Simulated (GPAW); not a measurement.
Crystal: In3As.

```
CELL_PARAMETERS angstrom
4.67168 0.00000 0.00000
0.00000 4.67168 0.00000
0.00000 0.00000 4.67168
ATOMIC_POSITIONS crystal
In 0.50000 0.50000 0.00000
In 0.50000 0.00000 0.50000
In 0.00000 0.50000 0.50000
As 0.00000 0.00000 0.00000
```

The cell comes from a database or a generator and needn't be the stable form of this composition.

```yaml
Program: GPAW 26.7.0
Task: relaxation of cell and atoms
Functional: PBEsol
Potentials_or_basis: PAW data sets generated in the run's folder for this functional
Cutoff: 600 eV
Basis: pw
k_mesh: 6 × 6 × 6
Occupations: fermi-dirac, width 0.05 eV
Spin: no spin polarisation
```

At the start: pressure -2.7 GPa; volume 25.49 Å³/atom.

How do energy, volume and symmetry change on relaxing?

Over 4 steps the energy falls by 12.5 meV/atom and the volume is 23.99 Å³/atom (-5.9 %); space group Pm-3m (No. 221, to 0.05 Å).

Step by step:
| step | energy change (eV) | largest force (eV/Å) | pressure (GPa) | volume (Å³) |
| --- | --- | --- | --- | --- |
| 1 | 0.0000 | 0.0000 | -2.67 | 101.96 |
| 2 | -0.0072 | 0.0000 | -2.50 | 101.50 |
| 3 | -0.0493 | 0.0000 | 0.29 | 95.38 |
| 4 | -0.0502 | 0.0000 | -0.02 | 95.96 |

Final structure:
```
CELL_PARAMETERS angstrom
4.57829 0.00000 0.00000
0.00000 4.57829 0.00000
0.00000 0.00000 4.57829
ATOMIC_POSITIONS crystal
In 0.50000 0.50000 0.00000
In 0.50000 0.00000 0.50000
In 0.00000 0.50000 0.50000
As 0.00000 0.00000 0.00000
```

Caveat: the real-space grid changes only in steps as the cell moves.

Time and hardware: the PBEsol cell relaxation behind this (4 atoms in its input) took 2.7 min of wall time on one thread of Arm Neoverse V1. The host was shared with other jobs.
